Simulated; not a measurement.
# CsGeCl3: one candidate structure

Where does CsGeCl3 go from the start given, structure listed in a database for this formula (R3m, No. 160)?

Computed with an electronic-structure code (DFT PBE, scalar-relativistic, plane waves, PAW, unless a step's input says otherwise).

## (1) The starting structure

The structure is trigonal, space group R3m (No. 160). The conventional cell has a = 7.694 Å, b = 7.694 Å, c = 9.535 Å, α = 90.00°, β = 90.00°, γ = 120.00°. Cs (site symmetry 3m) is surrounded by 12 Cl at 3.86 to 3.90 Å. Ge (site symmetry 3m) is surrounded by 3 Cl at 2.37 Å. Cl (site symmetry m) has 1 Ge at 2.37 Å as nearest neighbours.

Structure file:

```xyz
5
Lattice="3.8468 2.2210 3.1783 -3.8468 2.2210 3.1783 0.0000 -4.4419 3.1783" Properties=species:S:1:pos:R:3 pbc="T T T"
Cs    0.0000    0.0000    9.5197
Ge    0.0000    0.0000    4.9156
Cl    0.0000   -2.0074    6.1725
Cl   -1.7385    1.0037    6.1725
Cl    1.7385    1.0037    6.1725
```

## (2) A first look at the start

input.yaml

```yaml
crystal:
  lattice:
    - [3.8468163907, 2.2209604787, 3.1783005336]
    - [-3.8468163907, 2.2209604787, 3.1783005336]
    - [0.0, -4.4419209574, 3.1783005336]
  atoms:
    - { symbol: Cs, position: [0.99840335, 0.99840335, 0.99840335] }
    - { symbol: Ge, position: [0.51553315, 0.51553315, 0.51553315] }
    - { symbol: Cl, position: [0.49671267, 0.49671267, 0.94863817] }
    - { symbol: Cl, position: [0.49671267, 0.94863817, 0.49671267] }
    - { symbol: Cl, position: [0.94863817, 0.49671267, 0.49671267] }
basis:
  ecutwfc: 420
kpoints:
  mp_grid: { grid: [3, 3, 3] }
hamiltonian:
  xc: pbe
scf:
  occupations: { method: gaussian, width: 0.1 }
  lower_state_search: "off"
output:
  forces: true
  stress: true
  eigenvalues: true
```

The run is started by

```
> dft run input.yaml --threads 1 --pin off --max-ram 2560MiB --backend cpu --events-out ev --progress --plain --runs-dir out
```

Output (excerpt; [...] marks lines left out):

```text
[...]
SCF converged after 6 iterations
Free energy (F): -13211.111866 eV
[...]
E sigma→0 (E₀):  -13211.111866 eV
Fermi energy:    4.791479 eV
[...]
--- Forces (eV/Å), atoms counted from 1 ---
  atom   1  Cs     0.00000000    -0.00000000     0.00868704
  atom   2  Ge     0.00000000     0.00000000    -0.40560988
  atom   3  Cl    -0.00000000    -0.27231505     0.13230240
  atom   4  Cl    -0.23583175     0.13615753     0.13230240
  atom   5  Cl     0.23583175     0.13615753     0.13230240
[...]
--- Stress (GPa, compression-positive) ---
        0.915223      -0.000000       0.000000
       -0.000000       0.915223       0.000000
        0.000000       0.000000       0.744210
  P = ⅓ Tr σ = 0.8582 GPa (8.582 kbar)
--- Band table (eV; the first three rows and the last of 6) ---
  k-point 0: bands = ["-20.8049", "-20.8049", "-20.7672", "-20.7672", "-20.7451", "-17.4398", "-11.8520", "-11.0342", "-11.0342", "-4.2670", "-4.2633", "-4.2633", "-3.3514", "-1.1967", "-1.1967", "-0.3045", "0.9385", "0.9385", "1.1176", "1.2173", "1.2173", "1.4234", "7.3731", "8.1244", [...]
[...]
```

Run time: 3.4 s. Hardware: 1 thread of Arm Neoverse V1, shared host; peak memory 0.34 GiB.

From the probe: pressure 0.9 GPa, largest force 0.41 eV/Å, gap on this mesh 3.89 eV. Stress or forces are large, so a loose relaxation on a coarse mesh comes first.

## (3) A loose first relaxation

Changes to input.yaml since step 2:

```diff
@@ -24 +24,6 @@
   eigenvalues: true
+relax:
+  adjacent_minimum: "off"
+  f_tol: 0.04
+  max_steps: 70
+  cell: { stress_tol: 0.4 }
```

The run is started by

```
> dft run input.yaml --threads 1 --pin off --max-ram 2560MiB --backend cpu --events-out ev --progress --plain --runs-dir out
```

Output:

```text
Warning: RAYON_NUM_THREADS=1 ignored (pool sized by the plan → 1); use --threads N
Engine: dft, aarch64-unknown-linux-gnu
Pseudopotentials: kind: paw
Pseudopotential: Cs, paw, valence charge 9, recommended cutoff 420 eV (normal), Cs.paw
Pseudopotential: Ge, paw, valence charge 14, recommended cutoff 420 eV (normal), Ge.paw
Pseudopotential: Cl, paw, valence charge 7, recommended cutoff 420 eV (normal), Cl.paw
Functional definition: PBE
  parameter kappa = 0.804
  parameter beta = 0.06672455060314922
  exchange = pbe_x(kappa = kappa, mu = beta*pi^2/3)
  correlation = pbe_c(beta = beta)
Crystal: 5 atoms, lattice volume = 162.925 Å³
Basis set: ecut = 420 eV, 3179 PW (Γ), exchange–correlation on 80×80×80 points (8 copies of the dense FFT grid, shifted against one another)
Bands: 27, of which v1, the nominal top of the filled ones, is band 22 counted from 1 (21 counted from 0)
Symmetry: 6 space group operations
Space group: R3m (ITA 160), of the structure as read, at distance tolerance 5.5e-5 Å
k-points: 6 of 27 (time reversal used)
Non-local potential: Cs, projectors of the file, l = 0: 3, l = 1: 2, l = 2: 2, l = 3: 2
Non-local potential: Ge, projectors of the file, l = 0: 2, l = 1: 2, l = 2: 3, l = 3: 1
Non-local potential: Cl, projectors of the file, l = 0: 2, l = 1: 2, l = 2: 2
PAW form: soft (Blöchl's): semilocal exchange-correlation on the pseudo side does not see the compensation charge
PAW one-centre angular grid: Cs, 194 points (default); XC on 64 Gauss nodes
PAW one-centre angular grid: Ge, 590 points (default); XC on 64 Gauss nodes
PAW one-centre angular grid: Cl, 110 points (default); XC on 64 Gauss nodes
Initial density: superposition of atomic densities (neutral atoms: chi_scale 0, normalization atom), corrected by the library's trained network
Initial wavefunctions: pseudopotential atomic-orbital guess
Functional: x = pbe(κ = 0.804, μ = 0.2195149727645171), c = pbe(β = 0.06672455060314922)
SCF iter   1: F=—  HF=-13211.113113 eV  |F-HF|=—  |Δ(HF+E_count)|=         —  Δρ=9.09e-4  dr2=1.84e-3  ethr=1.77e-3  ⟨swp⟩=7.0  Hψ=745  notcnv=0
preconditioner: auto → Resta (q_TF=auto, 2.193 Å⁻¹)  ε∞=3.2  [insulator: Δε(μ)=3.890 eV  Ē_g=10.989 eV  σ=0.100 eV  W_gap=1.00  n_scr=26 (ndim 8)  ℏωp=16.5 eV  f_vac=0.066  D(μ)=0.00/eV (n_scr^D=0)  ε∞_Penn≈3.2]
SCF iter   2: F=—  HF=-13211.111651 eV  |F-HF|=—  |Δ(HF+E_count)|=   1.46e-3  Δρ=4.68e-4  dr2=2.85e-4  ethr=4.17e-6  ⟨swp⟩=2.8  Hψ=331  notcnv=0
SCF iter   3: F=—  HF=-13211.111786 eV  |F-HF|=—  |Δ(HF+E_count)|=   1.35e-4  Δρ=2.14e-4  dr2=6.01e-5  ethr=6.48e-7  ⟨swp⟩=2.3  Hψ=249  notcnv=0
SCF iter   4: F=—  HF=-13211.111862 eV  |F-HF|=—  |Δ(HF+E_count)|=   7.63e-5  Δρ=3.97e-5  dr2=3.27e-6  ethr=1.37e-7  ⟨swp⟩=2.0  Hψ=245  notcnv=0
SCF iter   5: F=—  HF=-13211.111865 eV  |F-HF|=—  |Δ(HF+E_count)|=   3.25e-6  Δρ=1.61e-5  dr2=5.71e-7  ethr=7.43e-9  ⟨swp⟩=2.0  Hψ=288  notcnv=0
SCF iter   6: F=-13211.111866 eV  HF=-13211.111866 eV  |F-HF|=7.03e-8  |Δ(HF+E_count)|=   5.65e-7  Δρ=5.05e-6  dr2=4.72e-8  ethr=2.27e-10  ⟨swp⟩=9.5  Hψ=813  notcnv=0
SCF 1 converged in 6 iterations: F = -13211.111866 eV  dr2 = 4.72e-8
relax step   1: F+E_penalty+E_count = -13211.11186583 eV  Δ(F+E_penalty+E_count) = +0.000e0 eV  max|allowed force component| = 4.056e-1 eV/Å  Δτ_max = 0.0000 Å  P = +0.858 GPa  Ω = 162.925 Å³  (6 SCF iters, dr2 threshold 1.00e-7 eV, accepted)
Crystal: 5 atoms, lattice volume = 164.430 Å³
Basis set: ecut = 420 eV, 3203 PW (Γ), exchange–correlation on 80×80×80 points (8 copies of the dense FFT grid, shifted against one another)
Initial density: handed on by an earlier stage of this run
Initial wavefunctions: those handed on with the density
iter 1 solved again at ethr=1.53e-5 eV; its pass at ethr=3.10e-3 eV (dr2=6.75e-3 eV) is discarded
SCF iter   1: F=—  HF=-13211.133398 eV  |F-HF|=—  |Δ(HF+E_count)|=         —  Δρ=1.75e-3  dr2=6.74e-3  ethr=1.53e-5  ⟨swp⟩=2.2  Hψ=802  notcnv=0
preconditioner: auto → Resta (q_TF=auto, 2.190 Å⁻¹)  ε∞=3.3  [insulator: Δε(μ)=3.838 eV  Ē_g=10.911 eV  σ=0.100 eV  W_gap=1.00  n_scr=26 (ndim 8)  ℏωp=16.4 eV  f_vac=0.065  D(μ)=0.00/eV (n_scr^D=0)  ε∞_Penn≈3.3]
SCF iter   2: F=—  HF=-13211.131690 eV  |F-HF|=—  |Δ(HF+E_count)|=   1.71e-3  Δρ=7.70e-4  dr2=1.11e-3  ethr=1.53e-5  ⟨swp⟩=2.7  Hψ=261  notcnv=0
SCF iter   3: F=—  HF=-13211.131410 eV  |F-HF|=—  |Δ(HF+E_count)|=   2.79e-4  Δρ=1.69e-4  dr2=6.11e-5  ethr=2.52e-6  ⟨swp⟩=2.5  Hψ=265  notcnv=0
SCF iter   4: F=—  HF=-13211.131413 eV  |F-HF|=—  |Δ(HF+E_count)|=   2.68e-6  Δρ=4.88e-5  dr2=4.59e-6  ethr=1.39e-7  ⟨swp⟩=2.0  Hψ=294  notcnv=0
SCF iter   5: F=—  HF=-13211.131412 eV  |F-HF|=—  |Δ(HF+E_count)|=   1.32e-6  Δρ=1.91e-5  dr2=6.81e-7  ethr=1.14e-9  ⟨swp⟩=7.0  Hψ=771  notcnv=0
SCF iter   6: F=-13211.131412 eV  HF=-13211.131412 eV  |F-HF|=9.38e-8  |Δ(HF+E_count)|=   5.21e-7  Δρ=6.10e-6  dr2=8.06e-8  ethr=1.14e-9  ⟨swp⟩=5.0  Hψ=676  notcnv=0
SCF 2 converged in 6 iterations: F = -13211.131412 eV  dr2 = 8.06e-8
relax step   2: F+E_penalty+E_count = -13211.13141231 eV  Δ(F+E_penalty+E_count) = -1.955e-2 eV  max|allowed force component| = 2.356e-1 eV/Å  Δτ_max = 0.0307 Å  P = +0.308 GPa  Ω = 164.430 Å³  energy of the carried Pulay correction = -5.129e-5 eV  (6 SCF iters, dr2 threshold 5.00e-7 eV, accepted)
Crystal: 5 atoms, lattice volume = 164.739 Å³
Basis set: ecut = 420 eV, 3215 PW (Γ), exchange–correlation on 80×80×80 points (8 copies of the dense FFT grid, shifted against one another)
iter 1 solved again at ethr=5.11e-6 eV; its pass at ethr=3.10e-3 eV (dr2=2.25e-3 eV) is discarded
SCF iter   1: F=—  HF=-13211.137827 eV  |F-HF|=—  |Δ(HF+E_count)|=         —  Δρ=9.79e-4  dr2=2.36e-3  ethr=5.11e-6  ⟨swp⟩=2.8  Hψ=824  notcnv=0
preconditioner: auto → Resta (q_TF=auto, 2.189 Å⁻¹)  ε∞=3.3  [insulator: Δε(μ)=3.847 eV  Ē_g=10.851 eV  σ=0.100 eV  W_gap=1.00  n_scr=26 (ndim 8)  ℏωp=16.4 eV  f_vac=0.062  D(μ)=0.00/eV (n_scr^D=0)  ε∞_Penn≈3.3]
SCF iter   2: F=—  HF=-13211.137196 eV  |F-HF|=—  |Δ(HF+E_count)|=   6.30e-4  Δρ=4.81e-4  dr2=5.07e-4  ethr=5.11e-6  ⟨swp⟩=2.0  Hψ=193  notcnv=0
SCF iter   3: F=—  HF=-13211.137035 eV  |F-HF|=—  |Δ(HF+E_count)|=   1.61e-4  Δρ=1.13e-4  dr2=3.71e-5  ethr=1.15e-6  ⟨swp⟩=2.0  Hψ=251  notcnv=0
SCF iter   4: F=—  HF=-13211.137035 eV  |F-HF|=—  |Δ(HF+E_count)|=   3.91e-7  Δρ=3.63e-5  dr2=3.12e-6  ethr=8.42e-8  ⟨swp⟩=2.0  Hψ=294  notcnv=0
SCF iter   5: F=—  HF=-13211.137035 eV  |F-HF|=—  |Δ(HF+E_count)|=   8.62e-8  Δρ=1.67e-5  dr2=6.27e-7  ethr=1.14e-9  ⟨swp⟩=6.3  Hψ=754  notcnv=0
SCF iter   6: F=-13211.137036 eV  HF=-13211.137036 eV  |F-HF|=1.80e-8  |Δ(HF+E_count)|=   3.02e-7  Δρ=3.00e-6  dr2=2.14e-8  ethr=1.14e-9  ⟨swp⟩=5.8  Hψ=657  notcnv=0
SCF 3 converged in 6 iterations: F = -13211.137036 eV  dr2 = 2.14e-8
relax step   3: F+E_penalty+E_count = -13211.13703565 eV  Δ(F+E_penalty+E_count) = -5.623e-3 eV  max|allowed force component| = 5.007e-2 eV/Å  Δτ_max = 0.0151 Å  P = -0.029 GPa  Ω = 164.739 Å³  energy of the carried Pulay correction = -6.177e-5 eV  (6 SCF iters, dr2 threshold 5.00e-7 eV, accepted)
Crystal: 5 atoms, lattice volume = 164.026 Å³
iter 1 solved again at ethr=5.29e-7 eV; its pass at ethr=3.10e-3 eV (dr2=2.33e-4 eV) is discarded
SCF iter   1: F=—  HF=-13211.137956 eV  |F-HF|=—  |Δ(HF+E_count)|=         —  Δρ=3.77e-4  dr2=2.41e-4  ethr=5.29e-7  ⟨swp⟩=2.3  Hψ=811  notcnv=0
preconditioner: auto → Resta (q_TF=auto, 2.191 Å⁻¹)  ε∞=3.3  [insulator: Δε(μ)=3.843 eV  Ē_g=10.833 eV  σ=0.100 eV  W_gap=1.00  n_scr=26 (ndim 8)  ℏωp=16.4 eV  f_vac=0.059  D(μ)=0.00/eV (n_scr^D=0)  ε∞_Penn≈3.3]
SCF iter   2: F=—  HF=-13211.137900 eV  |F-HF|=—  |Δ(HF+E_count)|=   5.51e-5  Δρ=1.93e-4  dr2=7.41e-5  ethr=5.29e-7  ⟨swp⟩=2.0  Hψ=171  notcnv=0
SCF iter   3: F=—  HF=-13211.137882 eV  |F-HF|=—  |Δ(HF+E_count)|=   1.88e-5  Δρ=3.74e-5  dr2=4.46e-6  ethr=1.68e-7  ⟨swp⟩=2.0  Hψ=270  notcnv=0
SCF iter   4: F=—  HF=-13211.137880 eV  |F-HF|=—  |Δ(HF+E_count)|=   1.98e-6  Δρ=1.63e-5  dr2=7.43e-7  ethr=1.01e-8  ⟨swp⟩=2.0  Hψ=294  notcnv=0
SCF iter   5: F=-13211.137880 eV  HF=-13211.137880 eV  |F-HF|=1.33e-8  |Δ(HF+E_count)|=   1.29e-7  Δρ=6.49e-6  dr2=8.87e-8  ethr=3.56e-10  ⟨swp⟩=6.0  Hψ=743  notcnv=0
SCF 4 converged in 5 iterations: F = -13211.137880 eV  dr2 = 8.87e-8
relax step   4: F+E_penalty+E_count = -13211.13787956 eV  Δ(F+E_penalty+E_count) = -8.439e-4 eV  max|allowed force component| = 8.586e-3 eV/Å  Δτ_max = 0.0076 Å  P = -0.069 GPa  Ω = 164.026 Å³  energy of the carried Pulay correction = -3.758e-5 eV  (5 SCF iters, dr2 threshold 1.57e-7 eV, accepted)
Initial wavefunctions: pseudopotential atomic-orbital guess (no wavefunctions were taken with the density)
iter 1 solved again at ethr=1.51e-6 eV; its pass at ethr=3.10e-3 eV (dr2=6.64e-4 eV) is discarded
SCF iter   1: F=—  HF=-13211.135691 eV  |F-HF|=—  |Δ(HF+E_count)|=         —  Δρ=1.63e-4  dr2=1.04e-6  ethr=1.51e-6  ⟨swp⟩=3.0  Hψ=1159  notcnv=0
eigensolver tolerance schedule: the retry pair's looser diagonalisation over-reported the residual by 638.98 of it (diagonalisation noise at 0.45 of the residual, at the tolerance the schedule requests for it); recorded, not acted on — ethr = c·dr2/N_el stays at c = 1.0e-1
preconditioner: auto → Resta (q_TF=auto, 2.191 Å⁻¹)  ε∞=3.3  [insulator: Δε(μ)=3.843 eV  Ē_g=10.830 eV  σ=0.100 eV  W_gap=1.00  n_scr=26 (ndim 8)  ℏωp=16.4 eV  f_vac=0.059  D(μ)=0.00/eV (n_scr^D=0)  ε∞_Penn≈3.3]
SCF iter   2: F=—  HF=-13211.137354 eV  |F-HF|=—  |Δ(HF+E_count)|=   1.66e-3  Δρ=8.23e-5  dr2=2.83e-7  ethr=2.36e-9  ⟨swp⟩=2.2  Hψ=268  notcnv=0
SCF iter   3: F=—  HF=-13211.137913 eV  |F-HF|=—  |Δ(HF+E_count)|=   5.59e-4  Δρ=8.78e-6  dr2=2.10e-8  ethr=6.42e-10  ⟨swp⟩=2.0  Hψ=251  notcnv=0
SCF iter   4: F=-13211.137919 eV  HF=-13211.137919 eV  |F-HF|=2.19e-8  |Δ(HF+E_count)|=   5.80e-6  Δρ=1.09e-6  dr2=3.09e-9  ethr=7.27e-12  ⟨swp⟩=6.8  Hψ=728  notcnv=0
SCF 5 converged in 4 iterations: F = -13211.137919 eV  dr2 = 3.09e-9
relax step   5: F+E_penalty+E_count = -13211.13791896 eV  Δ(F+E_penalty+E_count) = -3.940e-5 eV  max|allowed force component| = 8.608e-3 eV/Å  Δτ_max = 0.0000 Å  P = -0.069 GPa  Ω = 164.026 Å³  stress off target by 7.94e-2 GPa  SCF on the basis re-selected at this cell (its energy is not comparable with the rows above)  (4 SCF iters)
basis re-selected at this cell: Δ(F+E_penalty+E_count) = -3.940e-5 eV, ΔP = -0.000 GPa vs the last step (what re-selecting the basis moved, of the pressure what is left beyond the Pulay correction that the steps carried, after the strain that the cell walked since its last selection, with what the two solves' SCF thresholds leave and, on support functions, any second-order correction that the steps lacked; it is no measure of the basis error at this ecutwfc). This SCF's stress stands 7.94e-2 GPa from its target on what of the cell is left free (relax.cell.stress_tol is 4.00e-1 GPa) and its largest allowed force component is 8.61e-3 eV/Å (relax.f_tol is 4.00e-2 eV/Å): within both
SCF converged after 4 iterations
Free energy (F): -13211.137919 eV
Harris-Foulkes:  -13211.137919 eV  (|F-HF|=2.19e-8)
Internal energy: -13211.137919 eV  (E = F + TS)
E sigma→0 (E₀):  -13211.137919 eV
Fermi energy:    4.530380 eV
--- Per-component energies (eV) ---
  E_band       = -335.671117
  E_kinetic    = 732.850176
  E_local      = -4172.584605  (includes V_loc(G=0)·N_el)
  E_nonlocal   = 528.525352
  E_hartree    = 1721.850977
  E_xc         = -570.774688
  E_vxc        = -555.993582  (∫ρ·V_xc dr)
  E_paw        = -9057.811161  (= ΣΔE_a)
  E_vpaw       = -312.171244  (= ΣTr[D̂ρ^β])
  E_aug_tail   = 0.000581  (compensation charges beyond the density's cutoff)
  E_ewald      = -2393.194551
  E_smearing   = -0.000000  (= −TS)
  E_closure    = -0.000000  (closes the sum)
  Σ components = -13211.137919   (vs F -13211.137919, Δ=0.00e0)
--- Forces (eV/Å), atoms counted from 1 ---
  atom   1  Cs     0.00000000     0.00000000     0.00522513
  atom   2  Ge     0.00000000    -0.00000000    -0.00860554
  atom   3  Cl    -0.00000000    -0.00539525     0.00113082
  atom   4  Cl    -0.00467242     0.00269762     0.00113082
  atom   5  Cl     0.00467242     0.00269762     0.00113082
  max |Σ_I F_I| component: 1.21e-5 eV/Å
--- Stress (GPa, compression-positive) ---
       -0.079415       0.000000       0.000000
        0.000000      -0.079415      -0.000000
        0.000000      -0.000000      -0.047980
  P = ⅓ Tr σ = -0.0689 GPa (-0.689 kbar)
--- Band table (eV; the first three rows and the last of 6) ---
  k-point 0: bands = ["-21.0467", "-21.0467", "-21.0203", "-21.0203", "-21.0050", "-17.4696", "-11.7705", "-11.0360", "-11.0360", "-4.2953", "-4.2935", "-4.2935", "-3.3356", "-1.1831", "-1.1831", "-0.4539", "0.9417", "0.9417", "1.0737", "1.1792", "1.1792", "1.2814", "7.3158", "8.0878", "8.0878", "8.5594", "8.8231"]
  k-point 1: bands = ["-21.0467", "-21.0460", "-21.0203", "-21.0200", "-21.0050", "-17.4670", "-11.6809", "-11.1412", "-11.0337", "-4.2802", "-4.2714", "-4.2654", "-3.8263", "-1.1378", "-1.0237", "0.1939", "0.7604", "0.9062", "0.9666", "1.0396", "1.0976", "1.6714", "7.0820", "8.2405", "8.7037", "8.7388", "8.8983"]
  k-point 2: bands = ["-21.0464", "-21.0457", "-21.0202", "-21.0199", "-21.0050", "-17.4648", "-11.5924", "-11.1616", "-11.1002", "-4.3471", "-4.3064", "-4.2522", "-4.2286", "-1.0500", "-0.2326", "0.0572", "0.6151", "0.7315", "0.9507", "1.0608", "1.3476", "2.1624", "6.7803", "6.8455", "8.5698", "8.9106", "9.2310"]
  k-point 5: bands = ["-21.0457", "-21.0457", "-21.0200", "-21.0200", "-21.0051", "-17.4628", "-11.5103", "-11.1695", "-11.1570", "-4.7282", "-4.3314", "-4.3304", "-4.2883", "-0.3293", "-0.1684", "0.2861", "0.4442", "0.4672", "1.2016", "1.3055", "1.3659", "2.6088", "6.4521", "6.4793", "6.7119", "9.0324", "9.4610"]
--- Relaxed structure (4 steps of the walk, 4 accepted, 1 SCFs on fresh bases) ---
  F+E_penalty+E_count = -13211.13791896 eV   max|allowed force component| = 8.608e-3 eV/Å   (the final SCF, on the basis selected at the relaxed cell)
  cell:  # Å, volume = 164.0264 Å³
    - [3.8482917195891204, 2.221812260224987, 3.1973272670124313]
    - [-3.8482917195891204, 2.221812260224987, 3.1973272670124313]
    - [6.861959300759501e-19, -4.443624520449974, 3.1973272670124313]
  atoms:
    - { symbol: Cs, position: [0.9974295398179402, 0.9974295398179402, 0.9974295398179402] }
    - { symbol: Ge, position: [0.514257261215435, 0.514257261215435, 0.514257261215435] }
    - { symbol: Cl, position: [0.49363489953440903, 0.49363489953440903, 0.9570434098978068] }
    - { symbol: Cl, position: [0.4936348995344091, 0.9570434098978067, 0.493634899534409] }
    - { symbol: Cl, position: [0.9570434098978067, 0.4936348995344091, 0.493634899534409] }
```

Run time: 19 s. Hardware: 1 thread of Arm Neoverse V1, shared host; peak memory 0.36 GiB.

The steps of the relaxation:

| step | E - E(step 1) (eV/cell) | largest force component (eV/Å) | pressure (GPa) | volume (Å³) |
| --- | --- | --- | --- | --- |
| 1 | 0.0000 | 0.4056 | 0.86 | 162.93 |
| 2 | -0.0195 | 0.2356 | 0.31 | 164.43 |
| 3 | -0.0252 | 0.0501 | -0.03 | 164.74 |
| 4 | -0.0260 | 0.0086 | -0.07 | 164.03 |
| 5 | -0.0261 | 0.0086 | -0.07 | 164.03 |

Step 1 is the start. Step 5 repeats the geometry before it on a plane-wave basis chosen anew for that cell, so its energy need not be comparable with the rows above.

Lengths and angles in the start's conventional setting:

|  | before | after | change |
| --- | --- | --- | --- |
| a (Å) | 7.694 | 7.697 | 0.0 % |
| b (Å) | 7.694 | 7.697 | 0.0 % |
| c (Å) | 9.535 | 9.592 | +0.6 % |
| volume (Å³/atom) | 32.59 | 32.81 | +0.7 % |
| shortest distance (Å) | 2.368 | 2.427 | +2.5 % |
| space group (0.01 Å) | R3m | R3m | same |

The run keeps the 6 symmetry operations of the start, so it could not have lowered the symmetry.

[end of part 1 of 3]
